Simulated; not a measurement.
# CO2: field gradients as cell or settings change, part 3 of 4

Aim: follow the field gradients at the nuclei of CO2 through further changes. The cell is a structure deposited in the COD. Its positions were relaxed in an earlier run. Planned: a check of algorithm with method with width; a check of magnetization with lower_state_search; a check of dispersion with algorithm; equal xy, yz and zx shear strains of +1 %.

DFT, PBE, plane-wave PAW, default files, scalar-relativistic, as far as a step names no other. Earlier steps stand in the parts before.

### Step 4. A check on settings: hamiltonian.dispersion = d3bj, scf.algorithm = density_mixing

input.yaml

```yaml
crystal:
  lattice:
    - [5.62, 0.0, 0.0]
    - [0.0, 5.62, 0.0]
    - [0.0, 0.0, 5.62]
  atoms:
    - { symbol: C, position: [0.0, 0.0, 0.0] }
    - { symbol: C, position: [0.5, 0.0, 0.5] }
    - { symbol: C, position: [0.5, 0.5, 0.0] }
    - { symbol: C, position: [0.0, 0.5, 0.5] }
    - { symbol: O, position: [0.1200165074, 0.1200165074, 0.1200165074] }
    - { symbol: O, position: [0.3799834926, 0.8799834926, 0.6200165074] }
    - { symbol: O, position: [0.6200165074, 0.3799834926, 0.8799834926] }
    - { symbol: O, position: [0.8799834926, 0.6200165074, 0.3799834926] }
    - { symbol: O, position: [0.8799834926, 0.8799834926, 0.8799834926] }
    - { symbol: O, position: [0.6200165074, 0.1200165074, 0.3799834926] }
    - { symbol: O, position: [0.3799834926, 0.6200165074, 0.1200165074] }
    - { symbol: O, position: [0.1200165074, 0.3799834926, 0.6200165074] }
kpoints:
  mp_grid: { grid: [4, 4, 4] }
scf:
  occupations: { method: fermi_dirac, width: 0.02 }
  algorithm: density_mixing
hamiltonian:
  xc: pbe
  pseudopotentials: { kind: paw }
  dispersion: d3bj
output:
  forces: true
  stress: true
  populations: true
  efg: { quadrupole_moments_barn: { O: -0.02558 }, contact_densities: true }
```

Command:

```
dft run input.yaml --threads 1 --pin off --max-ram 2560MiB --backend cpu --events-out ev --progress --plain --runs-dir out
```

The program printed:

```text
Warning: RAYON_NUM_THREADS=1 ignored (pool sized by the plan → 1); use --threads N
Engine: dft, aarch64-unknown-linux-gnu
Pseudopotentials: kind: paw
Pseudopotential: C, paw, valence charge 4, recommended cutoff 420 eV (normal), C.paw
Pseudopotential: O, paw, valence charge 6, recommended cutoff 420 eV (normal), O.paw
Functional definition: PBE
  parameter kappa = 0.804
  parameter beta = 0.06672455060314922
  exchange = pbe_x(kappa = kappa, mu = beta*pi^2/3)
  correlation = pbe_c(beta = beta)
Crystal: 12 atoms, lattice volume = 177.504 Å³
Basis set: ecut = 420 eV, 3431 PW (Γ), exchange–correlation on 80×80×80 points (8 copies of the dense FFT grid, shifted against one another)
Bands: 44, of which v1, the nominal top of the filled ones, is band 32 counted from 1 (31 counted from 0)
Symmetry: 24 space group operations
Space group: Pa-3 (ITA 205), of the structure as read, at distance tolerance 5.6e-5 Å
k-points: 11 of 64
Non-local potential: C, projectors of the file, l = 0: 2, l = 1: 2, l = 2: 1
Non-local potential: O, projectors of the file, l = 0: 2, l = 1: 2, l = 2: 1
PAW form: soft (Blöchl's): semilocal exchange-correlation on the pseudo side does not see the compensation charge
PAW one-centre angular grid: C, 110 points (default); XC on 64 Gauss nodes
PAW one-centre angular grid: O, 110 points (default); XC on 64 Gauss nodes
Initial density: superposition of atomic densities (neutral atoms: chi_scale 0, normalization atom), corrected by the library's trained network
Initial wavefunctions: pseudopotential atomic-orbital guess
Functional: x = pbe(κ = 0.804, μ = 0.2195149727645171), c = pbe(β = 0.06672455060314922)
SCF iter   1: F=—  HF=-5540.425617 eV  |F-HF|=—  |Δ(HF+E_count)|=         —  Δρ=5.62e-3  dr2=3.31e-2  ethr=1.77e-3  ⟨swp⟩=6.8  Hψ=2100  notcnv=0  defer=4
preconditioner: auto → Resta (q_TF=auto, 2.302 Å⁻¹)  ε∞=3.0  [insulator: Δε(μ)=6.751 eV  Ē_g=15.950 eV  σ=0.020 eV  W_gap=1.00  n_scr=32 (ndim 8)  ℏωp=22.3 eV  f_vac=0.175  D(μ)=0.00/eV (n_scr^D=0)  ε∞_Penn≈3.0]
SCF iter   2: F=—  HF=-5540.426287 eV  |F-HF|=—  |Δ(HF+E_count)|=   6.71e-4  Δρ=2.20e-3  dr2=3.10e-3  ethr=5.17e-5  ⟨swp⟩=2.1  Hψ=958  notcnv=0  defer=60
SCF iter   3: F=—  HF=-5540.427539 eV  |F-HF|=—  |Δ(HF+E_count)|=   1.25e-3  Δρ=1.10e-3  dr2=7.58e-4  ethr=4.85e-6  ⟨swp⟩=2.7  Hψ=834  notcnv=0  defer=60
SCF iter   4: F=—  HF=-5540.428581 eV  |F-HF|=—  |Δ(HF+E_count)|=   1.04e-3  Δρ=2.48e-4  dr2=6.59e-5  ethr=1.18e-6  ⟨swp⟩=2.4  Hψ=624  notcnv=0  defer=60
SCF iter   5: F=—  HF=-5540.428658 eV  |F-HF|=—  |Δ(HF+E_count)|=   7.67e-5  Δρ=3.47e-5  dr2=2.85e-6  ethr=1.03e-7  ⟨swp⟩=2.8  Hψ=792  notcnv=0  defer=60
SCF iter   6: F=—  HF=-5540.428661 eV  |F-HF|=—  |Δ(HF+E_count)|=   3.54e-6  Δρ=8.41e-6  dr2=1.11e-7  ethr=4.46e-9  ⟨swp⟩=2.2  Hψ=633  notcnv=0  defer=60
SCF iter   7: F=-5540.428661 eV  HF=-5540.428661 eV  |F-HF|=5.28e-9  |Δ(HF+E_count)|=   2.79e-7  Δρ=1.31e-6  dr2=2.25e-9  ethr=1.56e-10  ⟨swp⟩=9.3  Hψ=2034  notcnv=0
SCF 1 converged in 7 iterations: F = -5540.428661 eV  dr2 = 2.25e-9
SCF converged after 7 iterations
Free energy (F): -5540.428661 eV
Harris-Foulkes:  -5540.428661 eV  (|F-HF|=5.28e-9)
Internal energy: -5540.428661 eV  (E = F + TS)
E sigma→0 (E₀):  -5540.428661 eV
Fermi energy:    1.268244 eV
--- Per-component energies (eV) ---
  E_band       = -595.855215
  E_kinetic    = 1741.463558
  E_local      = -4802.203371  (includes V_loc(G=0)·N_el)
  E_nonlocal   = 500.026049
  E_hartree    = 1624.097271
  E_xc         = -766.007866
  E_vxc        = -968.099189  (∫ρ·V_xc dr)
  E_paw        = -1663.578485  (= ΣΔE_a)
  E_vpaw       = -315.256169  (= ΣTr[D̂ρ^β])
  E_aug_tail   = 0.019655  (compensation charges beyond the density's cutoff)
  E_ewald      = -2173.408040
  E_disp       = -0.837432  (pairwise vdW)
  E_smearing   = -0.000000  (= −TS)
  E_closure    = -0.000000  (closes the sum)
  Σ components = -5540.428661   (vs F -5540.428661, Δ=0.00e0)
--- Forces (eV/Å), atoms counted from 1 ---
  atom   1  C      0.00000000    -0.00000000     0.00000000
  atom   2  C      0.00000000    -0.00000000    -0.00000000
  atom   3  C      0.00000000    -0.00000000    -0.00000000
  atom   4  C      0.00000000    -0.00000000     0.00000000
  atom   5  O      0.01525882     0.01525882     0.01525882
  atom   6  O     -0.01525882    -0.01525882     0.01525882
  atom   7  O      0.01525882    -0.01525882    -0.01525882
  atom   8  O     -0.01525882     0.01525882    -0.01525882
  atom   9  O     -0.01525882    -0.01525882    -0.01525882
  atom  10  O      0.01525882     0.01525882    -0.01525882
  atom  11  O     -0.01525882     0.01525882     0.01525882
  atom  12  O      0.01525882    -0.01525882     0.01525882
  max |Σ_I F_I| component: 1.91e-17 eV/Å
--- Stress (GPa, compression-positive) ---
        0.487355       0.000000       0.000000
        0.000000       0.487355       0.000000
        0.000000       0.000000       0.487355
  P = ⅓ Tr σ = 0.4874 GPa (4.874 kbar)
--- PAW observables at the nuclei: V_zz in 10²¹ V/m², potentials from the cell's mean, atoms counted from 1 ---
  atom   1  C  V_zz =    -2.925159   η = 0.0000   by run symmetry: allowed
            electrostatic potential = -404.528516 V   contact ρ = 869.148118 e/Å³
  atom   2  C  V_zz =    -2.925159   η = 0.0000   by run symmetry: allowed
            electrostatic potential = -404.528516 V   contact ρ = 869.148118 e/Å³
  atom   3  C  V_zz =    -2.925159   η = 0.0000   by run symmetry: allowed
            electrostatic potential = -404.528516 V   contact ρ = 869.148118 e/Å³
  atom   4  C  V_zz =    -2.925159   η = 0.0000   by run symmetry: allowed
            electrostatic potential = -404.528516 V   contact ρ = 869.148118 e/Å³
  atom   5  O  V_zz =    +7.173785   η = 0.0000   by run symmetry: allowed   C_q = -4.4371 MHz
            electrostatic potential = -613.744409 V   contact ρ = 2159.340169 e/Å³
  atom   6  O  V_zz =    +7.173785   η = 0.0000   by run symmetry: allowed   C_q = -4.4371 MHz
            electrostatic potential = -613.744409 V   contact ρ = 2159.340169 e/Å³
  atom   7  O  V_zz =    +7.173785   η = 0.0000   by run symmetry: allowed   C_q = -4.4371 MHz
            electrostatic potential = -613.744409 V   contact ρ = 2159.340169 e/Å³
  atom   8  O  V_zz =    +7.173785   η = 0.0000   by run symmetry: allowed   C_q = -4.4371 MHz
            electrostatic potential = -613.744409 V   contact ρ = 2159.340169 e/Å³
  atom   9  O  V_zz =    +7.173785   η = 0.0000   by run symmetry: allowed   C_q = -4.4371 MHz
            electrostatic potential = -613.744409 V   contact ρ = 2159.340169 e/Å³
  atom  10  O  V_zz =    +7.173785   η = 0.0000   by run symmetry: allowed   C_q = -4.4371 MHz
            electrostatic potential = -613.744409 V   contact ρ = 2159.340169 e/Å³
  atom  11  O  V_zz =    +7.173785   η = 0.0000   by run symmetry: allowed   C_q = -4.4371 MHz
            electrostatic potential = -613.744409 V   contact ρ = 2159.340169 e/Å³
  atom  12  O  V_zz =    +7.173785   η = 0.0000   by run symmetry: allowed   C_q = -4.4371 MHz
            electrostatic potential = -613.744409 V   contact ρ = 2159.340169 e/Å³
--- Band table (eV; the first three rows and the last of 11) ---
  k-point 0: bands = ["-22.6353", "-22.4263", "-22.4263", "-22.4263", "-21.5156", "-21.5156", "-21.5156", "-21.4616", "-7.3998", "-7.3998", "-7.3998", "-7.2176", "-6.8054", "-6.8054", "-6.8054", "-6.0738", "-6.0738", "-6.0114", "-5.9226", "-5.9226", "-5.9226", "-5.4761", "-5.4761", "-5.4761", "-2.8776", "-2.8776", "-2.8776", "-2.3353", "-2.3353", "-2.3353", "-2.1434", "-2.1434", "4.6482", "5.8804", "5.8804", "5.8804", "6.1388", "6.1388", "6.7127", "6.7127", "6.7127", "8.7291", "8.7291", "8.7291"]
  k-point 1: bands = ["-22.6066", "-22.4590", "-22.4261", "-22.4261", "-21.5141", "-21.5138", "-21.5078", "-21.4697", "-7.4519", "-7.4469", "-7.4355", "-7.3307", "-6.6617", "-6.6511", "-6.6132", "-6.1395", "-6.0659", "-6.0042", "-5.9683", "-5.9601", "-5.8675", "-5.6288", "-5.5583", "-5.5360", "-2.7782", "-2.7734", "-2.7645", "-2.3708", "-2.3685", "-2.2952", "-2.2423", "-2.1615", "5.0484", "5.8241", "5.9639", "5.9945", "5.9959", "6.1779", "6.5737", "6.6186", "6.6370", "7.7318", "9.0018", "9.0120"]
  k-point 2: bands = ["-22.5347", "-22.5347", "-22.4259", "-22.4259", "-21.5123", "-21.5123", "-21.4888", "-21.4888", "-7.4759", "-7.4759", "-7.4508", "-7.4508", "-6.4367", "-6.4367", "-6.3801", "-6.3801", "-6.0425", "-6.0425", "-6.0066", "-6.0066", "-5.7530", "-5.7530", "-5.6744", "-5.6744", "-2.6409", "-2.6409", "-2.4964", "-2.4964", "-2.4366", "-2.4366", "-2.2168", "-2.2168", "5.8201", "5.8201", "6.0238", "6.0238", "6.2683", "6.2683", "6.3281", "6.3281", "6.5132", "6.5132", "9.3606", "9.3606"]
  k-point 10: bands = ["-22.4780", "-22.4780", "-22.4780", "-22.4780", "-21.5036", "-21.5036", "-21.5036", "-21.5036", "-7.3511", "-7.3511", "-7.3511", "-7.3511", "-6.8471", "-6.8471", "-6.8471", "-6.8471", "-5.7086", "-5.7086", "-5.7086", "-5.7086", "-5.6631", "-5.6631", "-5.6631", "-5.6631", "-2.4652", "-2.4652", "-2.4652", "-2.4652", "-2.4536", "-2.4536", "-2.4536", "-2.4536", "5.8168", "5.8168", "5.8168", "5.8168", "6.7092", "6.7092", "6.7092", "6.7092", "7.5448", "7.5448", "7.5448", "7.5448"]
--- Löwdin populations: 12 sites ---
  site symbol       q [e]
     0      C      3.2224
     1      C      3.2224
     2      C      3.2224
     3      C      3.2224
     4      O      6.2745
     5      O      6.2745
     6      O      6.2745
     7      O      6.2745
     8      O      6.2745
     9      O      6.2745
    10      O      6.2745
    11      O      6.2745
  spilling = 0.014291 (of n_electrons = 64.000000)
```

Wall time 5.4 s (1 thread of Arm Neoverse V2, shared host); peak memory 0.42 GiB.

The run ends with gap on the mesh 6.79 eV, largest force 0.026 eV/Å, pressure 0.5 GPa.

What changed since step 1 (V_zz in 10²¹ V/m²):

```
site       atoms  V_zz, PBE relaxed  V_zz, new settings  η, PBE relaxed  η, new settings
   C  1, 2, 3, …              -2.93               -2.93            0.00             0.00
   O  5, 6, 7, …               7.17                7.17            0.00             0.00
```

The sizes of the gradients above 0.15 moved by less than 0.1 % at any site. An added dispersion term adds to energy, forces and stress but leaves the density alone.

[end of part 3 of 4]
